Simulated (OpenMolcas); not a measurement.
**Tc²⁺ among point charges: CASSCF and CASPT2 levels and susceptibility**

Aim: the splitting of the states of Tc²⁺ in the field of 3 point charges, its lowest levels with spin-orbit coupling and its magnetic susceptibility.

Method: state-averaged CASSCF and CASPT2, spin-orbit coupling by RASSI with atomic mean-field integrals. Code: OpenMolcas 26.06.

## 1. The atom as given

- Species: Tc²⁺ (technetium, Z = 43, 41 electrons)
- Basis: ANO-RCC-VDZP [6s5p3d1f], 43 functions
- Scalar Hamiltonian: DKH2, point nucleus
- Inactive shells: 1s 2s 2p 3s 3p 3d 4s 4p
- Active space: 5 electrons in 5 orbitals (4d)
- Some configurations of this space: 4d⁵
- Orbitals: optimised for each spin and parity, averaged over all roots

Outer shells as boxes (Hund's rule):

4d5
```
4d [↑ ][↑ ][↑ ][↑ ][↑ ]
```

The ion sits among 3 point charges of -0.98 e arranged as a planar triangle (D3h), 1.84 Å from the ion.

The work runs as a chain of OpenMolcas steps in one folder; each step below is one input file. Labels, J, g values, rates, χT and fits are worked out afterwards by a script from the matrices that RASSI stores.

## 2. Basis and integrals

The input, a.inp:

```
&GATEWAY
Coord
1

Tc 0.0 0.0 0.0
Basis=ANO-RCC-VDZP
Group=NoSym
NoMove
AngMom=0.0 0.0 0.0
AMFI
XField
3 Angstrom 0
1.840000 0.000000 0.000000 -0.980000
-0.920000 1.593487 0.000000 -0.980000
-0.920000 -1.593487 0.000000 -0.980000
&SEWARD
```

On the command line:

```
> OMP_NUM_THREADS=1 MOLCAS_MEM=1689 MOLCAS_PROJECT=a pymolcas a.inp > a.log
```

What it wrote:

```text
Basis set label: TC.ANO-RCC...6S5P3D1F.

      Electronic valence basis set:
      ------------------
      Associated Effective Charge  43.000000 au
      Associated Actual Charge     43.000000 au
      Nuclear Model: Point charge

      Shell  nPrim  nBasis  Cartesian Spherical Contaminant
         s      21       6        X
         p      18       5        X
         d      13       3                 X
         f       6       1                 X
                  Relativistic Douglas-Kroll-Hess integrals:
                    - DKH order of Hamiltonian: 2
                    - DKH order of Properties : 0
                  Atomic mean-field integrals
```

## 3. CASSCF: sextets, 1 root

The input, a.inp:

```
&RASSCF
FileOrb=start.orb
Symmetry=1
Spin=6
nActEl=5 0 0
Inactive=18
Ras2=5
CIRoot=1 1 1
SDav=1
CIMx=300
Iter=120 100
PrWF=0.3
OrbListing=Nothing
MaxOrb=0
>>> COPY $Project.JobIph JOB001
```

start.orb holds the contracted functions of the basis, ordered by shell, or the orbitals of the step before.

What it wrote, cut to the lines that bear on the results:

```text
[...]
      Number of active orbitals                  5
[...]
      Spin quantum number                      2.5
[...]
      Active orbitals                            5
[...]
      Number of CSFs                             1
      Number of root(s) required                 1
[...]
      Convergence after 13 iterations
[...]
      Natural orbitals and occupation numbers for root  1
      sym 1:   1.000000   1.000000   1.000000   1.000000   1.000000
::    RASSCF root number  1 Total energy:  -4283.47996784
```

## 4. Reference wave functions, quartets, 24 roots

The input, a.inp:

```
&RASSCF
FileOrb=start.orb
Symmetry=1
Spin=4
nActEl=5 0 0
Inactive=18
Ras2=5
CIRoot=24 24 1
SDav=24
CIMx=300
Iter=120 100
PrWF=0.3
OrbListing=Nothing
MaxOrb=0
>>> COPY $Project.JobIph JOB002
```

What it wrote, cut to the lines that bear on the results:

```text
[...]
      Number of active orbitals                  5
[...]
      Spin quantum number                      1.5
[...]
      Active orbitals                            5
[...]
      Number of CSFs                            24
      Number of root(s) required                24
[...]
      Convergence after  9 iterations
[...]
      Natural orbitals and occupation numbers for root  1
      sym 1:   0.607649   1.392351   1.000000   1.392352   0.607648
      Natural orbitals and occupation numbers for root  2
      sym 1:   0.606566   1.393435   1.000000   1.393434   0.606565
      Natural orbitals and occupation numbers for root  3
      sym 1:   1.000000   1.000000   1.786403   1.000000   0.213597
::    RASSCF root number  1 Total energy:  -4283.39487122
::    RASSCF root number  2 Total energy:  -4283.39422285
::    RASSCF root number  3 Total energy:  -4283.39366161
[...]
::    RASSCF root number 21 Total energy:  -4283.27845940
::    RASSCF root number 22 Total energy:  -4283.27813156
::    RASSCF root number 23 Total energy:  -4283.26384023
::    RASSCF root number 24 Total energy:  -4283.26384022
```

## 5. CASSCF: doublets, 75 roots

The input, a.inp:

```
&RASSCF
FileOrb=start.orb
Symmetry=1
Spin=2
nActEl=5 0 0
Inactive=18
Ras2=5
CIRoot=75 75 1
SDav=75
CIMx=300
Iter=120 100
PrWF=0.3
OrbListing=Nothing
MaxOrb=0
>>> COPY $Project.JobIph JOB003
```

What it wrote, cut to the lines that bear on the results:

```text
[...]
      Number of active orbitals                  5
[...]
      Spin quantum number                      0.5
[...]
      Active orbitals                            5
[...]
      Number of CSFs                            75
      Number of root(s) required                75
[...]
      Convergence after  8 iterations
[...]
      Natural orbitals and occupation numbers for root  1
      sym 1:   0.452441   1.529637   1.035845   1.529637   0.452441
      Natural orbitals and occupation numbers for root  2
      sym 1:   0.639078   1.416876   0.888092   1.416878   0.639076
      Natural orbitals and occupation numbers for root  3
      sym 1:   0.641629   1.416321   0.884104   1.416319   0.641627
::    RASSCF root number  1 Total energy:  -4283.34311052
::    RASSCF root number  2 Total energy:  -4283.34129768
::    RASSCF root number  3 Total energy:  -4283.34109743
[...]
::    RASSCF root number 27 Total energy:  -4283.31013359
::    RASSCF root number 28 Total energy:  -4283.30996787
::    RASSCF root number 29 Total energy:  -4283.30996787
::    RASSCF root number 30 Total energy:  -4283.30681101
```

## 6. State interaction with spin-orbit coupling

The input, a.inp:

```
&RASSI
NrOfJobIphs=3 1 24 75
1
1 2 3 4 5 6 7 8 9 10 11 12 13 14 15 16 17 18 19 20 21 22 23 24
1 2 3 4 5 6 7 8 9 10 11 12 13 14 15 16 17 18 19 20 21 22 23 24 25 26 27
28 29 30 31 32 33 34 35 36 37 38 39 40 41 42 43 44 45 46 47 48 49 50 51
52 53 54 55 56 57 58 59 60 61 62 63 64 65 66 67 68 69 70 71 72 73 74 75
IphNames
JOB001
JOB002
JOB003
EJob
SpinOrbit
DIPRint=1.0
SOCoupling=1000.0
Subsets=2
Property=9
'ANGMOM' 1 'ANGMOM' 2 'ANGMOM' 3 'MLTPL  1' 1 'MLTPL  1' 2 'MLTPL  1' 3
'AMFI' 1 'AMFI' 2 'AMFI' 3
SOProperty=3
'ANGMOM' 1 'ANGMOM' 2 'ANGMOM' 3
```

What it wrote:

```text
SPIN-FREE ENERGIES:
  (Shifted by EMIN (a.u.) =      -4283.4799678406)

 SF State       Relative EMIN(au)   Rel lowest level(eV)    D:o, cm**(-1)      L_eff

     1             0.0000000000        0.0000000000              0.0000         0.0
     2             0.0850966165        2.3155968991          18676.5485         3.8
     3             0.0857449937        2.3332401433          18818.8509         3.8
     4             0.0863062293        2.3485121410          18942.0279         3.5
     5             0.0863062349        2.3485122934          18942.0291         3.5
     6             0.0912702063        2.4835888351          20031.4949         1.9
     7             0.0912702075        2.4835888700          20031.4952         1.9
     8             0.1048794381        2.8539148989          23018.3760         3.9
     9             0.1048794381        2.8539148989          23018.3760         3.9
    10             0.1053223233        2.8659664208          23115.5781         3.7
    11             0.1053223233        2.8659664208          23115.5781         3.7
    12             0.1072121506        2.9173912410          23530.3472         3.7
    13             0.1245136014        3.3881876999          27327.5768         1.0
    14             0.1246192961        3.3910637989          27350.7741         2.7
    15             0.1246192971        3.3910638272          27350.7743         2.7
    16             0.1247309342        3.3941016286          27375.2758         2.3
    26             0.1368573219        3.7240774464          30036.7103         5.2
    27             0.1386701645        3.7734074065          30434.5832         5.4
    28             0.1388704109        3.7788563878          30478.5322         5.4
    29             0.1396129568        3.7990620932          30641.5022         5.3
    30             0.1396129568        3.7990620932          30641.5022         5.3
    31             0.1398583111        3.8057385241          30695.3513         5.5
    32             0.1398583111        3.8057385241          30695.3513         5.5
    33             0.1399863760        3.8092233462          30723.4583         5.3
    34             0.1399863812        3.8092234882          30723.4594         5.3
    35             0.1462449580        3.9795280378          32097.0582         3.6
    36             0.1462449589        3.9795280643          32097.0585         3.6
    37             0.1465005161        3.9864821301          32153.1468         3.3
    38             0.1466548428        3.9906815721          32187.0176         3.3
    17             0.1473069202        4.0084255035          32330.1320         1.7
    18             0.1473069217        4.0084255424          32330.1323         1.7
    39             0.1504604637        4.0942377932          33022.2548         5.8
    40             0.1504604637        4.0942377932          33022.2548         5.8
    41             0.1522430263        4.1427437906          33413.4821         4.6
    42             0.1525677077        4.1515788232          33484.7414         5.9
    43             0.1528207278        4.1584638514          33540.2729         5.1
    44             0.1535422855        4.1780984365          33698.6365         4.3
    45             0.1535422914        4.1780985953          33698.6378         4.3
    46             0.1545072465        4.2043563622          33910.4210         3.7
    47             0.1566339167        4.2622260064          34377.1711         2.8
Eigenvalues of complex Hamiltonian:
   -----------------------------------
  (Shifted by EMIN (a.u.) =      -4283.4799678406)

 SO State       Relative EMIN(au)   Rel lowest level(eV)    D:o, cm**(-1)     J-value

     1            -0.0006466007        0.0000000000              0.0000         2.5
     2            -0.0006466007        0.0000000000              0.0000         2.5
     3            -0.0006321469        0.0003933080              3.1722         2.1
     4            -0.0006321469        0.0003933080              3.1722         2.1
     5            -0.0006045562        0.0011440890              9.2277         1.2
     6            -0.0006045562        0.0011440890              9.2277         1.2
     7             0.0814482078        2.2339135420          18017.7278         3.2
     8             0.0814482078        2.2339135420          18017.7278         3.2
     9             0.0818275095        2.2442348675          18100.9749         3.6
    10             0.0818275095        2.2442348675          18100.9749         3.6
    11             0.0830953975        2.2787358577          18379.2442         3.8
    12             0.0830953975        2.2787358577          18379.2442         3.8
    13             0.0847241638        2.3230568466          18736.7171         3.6
    14             0.0847241638        2.3230568466          18736.7171         3.6
    15             0.0849098755        2.3281103195          18777.4761         2.5
    16             0.0849098755        2.3281103195          18777.4761         2.5
    17             0.0851324522        2.3341669400          18826.3260         2.1
    18             0.0851324522        2.3341669400          18826.3260         2.1
    19             0.0865243952        2.3720436381          19131.8222         2.9
    20             0.0865243952        2.3720436381          19131.8222         2.9
    21             0.0872925724        2.3929468049          19300.4176         2.7
    22             0.0872925724        2.3929468049          19300.4176         2.7
    23             0.0894425811        2.4514515215          19772.2900         2.7
    24             0.0894425811        2.4514515215          19772.2900         2.7
    25             0.0898320103        2.4620484319          19857.7598         2.2
    26             0.0898320103        2.4620484319          19857.7598         2.2
    27             0.0932176136        2.5541753887          20600.8138         2.2
    28             0.0932176136        2.5541753887          20600.8138         2.2
    29             0.0963759443        2.6401179473          21293.9873         1.9
    30             0.0963759443        2.6401179473          21293.9873         1.9
    31             0.1033630102        2.8302456940          22827.4710         3.1
    32             0.1033630102        2.8302456940          22827.4710         3.1
    33             0.1038850225        2.8444503738          22942.0395         1.8
    34             0.1038850225        2.8444503738          22942.0395         1.8
    35             0.1040667491        2.8493954055          22981.9238         4.0
    36             0.1040667491        2.8493954055          22981.9238         4.0
    37             0.1044113090        2.8587713576          23057.5460         1.9
    38             0.1044113090        2.8587713576          23057.5460         1.9
    39             0.1044398068        2.8595468234          23063.8005         2.1
    40             0.1044398068        2.8595468234          23063.8005         2.1
    41             0.1045769876        2.8632797043          23093.9083         3.7
Weights of the five most important spin-orbit-free states for each spin-orbit state.

 SO State  Total energy (au)           Spin-free states, spin, and weights
 -------------------------------------------------------------------------------------------------------
    1        -0.000647       1 2.5  0.9944   13 1.5  0.0032    6 1.5  0.0008    7 1.5  0.0008   18 1.5  0.0003
    2        -0.000647       1 2.5  0.9944   13 1.5  0.0032    6 1.5  0.0008    7 1.5  0.0008   18 1.5  0.0003
    3        -0.000632       1 2.5  0.9946   13 1.5  0.0021    7 1.5  0.0010    6 1.5  0.0010   17 1.5  0.0005
    4        -0.000632       1 2.5  0.9946   13 1.5  0.0021    7 1.5  0.0010    6 1.5  0.0010   17 1.5  0.0005
    5        -0.000605       1 2.5  0.9948    6 1.5  0.0015    7 1.5  0.0015   17 1.5  0.0009   18 1.5  0.0009
    6        -0.000605       1 2.5  0.9948    6 1.5  0.0015    7 1.5  0.0015   17 1.5  0.0009   18 1.5  0.0009
    7         0.081448       4 1.5  0.4334    5 1.5  0.4334    6 1.5  0.0577    7 1.5  0.0577   35 0.5  0.0044
    8         0.081448       4 1.5  0.4334    5 1.5  0.4334    6 1.5  0.0577    7 1.5  0.0577   35 0.5  0.0044
    9         0.081828       2 1.5  0.3525    3 1.5  0.2650    4 1.5  0.1685    5 1.5  0.1685    7 1.5  0.0162
   10         0.081828       2 1.5  0.3525    3 1.5  0.2650    4 1.5  0.1685    5 1.5  0.1685    7 1.5  0.0162
   11         0.083095       2 1.5  0.5266    3 1.5  0.2418    5 1.5  0.1045    4 1.5  0.1045    6 1.5  0.0047
   12         0.083095       2 1.5  0.5266    3 1.5  0.2418    5 1.5  0.1045    4 1.5  0.1045    6 1.5  0.0047
```

Time for these steps: 26 s (1 thread of Arm Neoverse V1, shared host).

Spin-free states, with their symmetry labels:

```csv
state,degeneracy,E (cm-1),free-ion L (%)
6A1,1,0,S (100)
4A2,1,18677,G (81)
4A1,1,18819,G (81)
4E,2,18942,G (62)
4E,2,20031,D (48)
4E,2,23018,G (100)
4E,2,23116,G (88)
4A1,1,23530,G (88)
4A2,1,27328,P (100)
4E,2,27351,D (63)
4A1,1,27375,D (88)
2A1,1,30037,I (65)
2A2,1,30435,I (67)
2A1,1,30479,I (67)
2E,2,30642,I (61)
2E,2,30695,I (82)
2E,2,30723,I (69)
2E,2,32097,F (31)
2A1,1,32153,F (83)
2A2,1,32187,F (83)
4E,2,32330,P (55)
2E,2,33022,I (93)
2A1,1,33413,I (51)
2A2,1,33485,I (99)
```

With spin-orbit coupling:

| E (cm-1) | Degeneracy | Label | 2S+1 | g |
| --- | --- | --- | --- | --- |
| 0.0 | 2 | E1/2 | 6 | 2.00 6.00 6.00 |
| 3.2 | 2 | E3/2 | 6 | 0.00 0.00 6.00 |
| 9.2 | 2 | E1/2 | 6 | 0.00 0.00 10.00 |
| 18018 | 2 | E1/2 | 4 | 0.27 0.27 1.80 |
| 18101 | 2 | E3/2 | 4 | 0.00 0.00 0.73 |
| 18379 | 2 | E1/2 | 4 | 1.82 1.82 4.03 |
| 18737 | 2 | E1/2 | 4 | 1.98 1.98 7.71 |
| 18777 | 2 | E3/2 | 4 | 0.00 0.00 1.15 |
| 18826 | 2 | E1/2 | 4 | 0.04 0.04 4.01 |
| 19132 | 2 | E3/2 | 4 | 0.00 0.00 11.71 |
| 19300 | 2 | E1/2 | 4 | 0.25 0.25 5.51 |
| 19772 | 2 | E1/2 | 4 | 0.11 0.11 9.72 |
| 19858 | 2 | E1/2 | 4 | 0.08 0.08 0.27 |
| 20601 | 2 | E3/2 | 4 | 0.00 0.00 3.76 |
| 21294 | 2 | E1/2 | 4 | 0.00 0.00 7.82 |
| 22827 | 2 | E1/2 | 4 | 2.34 2.34 2.65 |
| 22942 | 2 | E1/2 | 4 | 0.07 0.07 1.90 |
| 22982 | 2 | E1/2 | 4 | 1.37 4.17 4.17 |
| 23058 | 2 | E1/2 | 4 | 0.00 0.00 13.86 |
| 23064 | 2 | E1/2 | 4 | 0.05 0.05 5.89 |
| 23094 | 2 | E3/2 | 4 | 0.00 0.00 4.11 |
| 23113 | 2 | E3/2 | 4 | 0.00 0.00 9.86 |
| 23355 | 2 | E1/2 | 4 | 0.00 0.00 7.97 |
| 23538 | 2 | E1/2 | 4 | 1.95 5.95 5.95 |

The table of states holds 24 of 67 computed; the rest, higher up, is left out. Labels of spin-orbit levels are those of the rotation subgroup (D3 for D3h). Principal g values are given for doublets only; a zero marks a field direction without first-order Zeeman splitting.

Powder χT (cm³ K/mol): 3.74 at 2 K, 4.18 at 5 K, 4.31 at 10 K, 4.36 at 20 K, 4.37 at 50 K, 4.38 at 100 K, 4.38 at 150 K, 4.38 at 200 K, 4.38 at 250 K, 4.38 at 300 K.

Orbitals of the lowest block (energies include the constant potential of the surroundings):

| shell | space | energy (hartree) | mean occupation | ⟨r²⟩ (bohr²) |
| --- | --- | --- | --- | --- |
| 1s | inactive | -777.1036 | 2.000 | 0.00155 |
| 2s | inactive | -113.5397 | 2.000 | 0.0262 |
| 2p | inactive | -101.4073 | 6.000 | 0.0207 |
| 3s | inactive | -20.8199 | 2.000 | 0.195 |
| 3p | inactive | -16.7184 | 6.000 | 0.199 |
| 3d | inactive | -10.0633 | 10.000 | 0.189 |
| 4s | inactive | -3.0719 | 2.000 | 1.29 |
| 4p | inactive | -1.8421 | 6.000 | 1.58 |
| 4d | RAS2 |  | 5.000 | 3.26 |

(Part 1 of 2 ends here.)
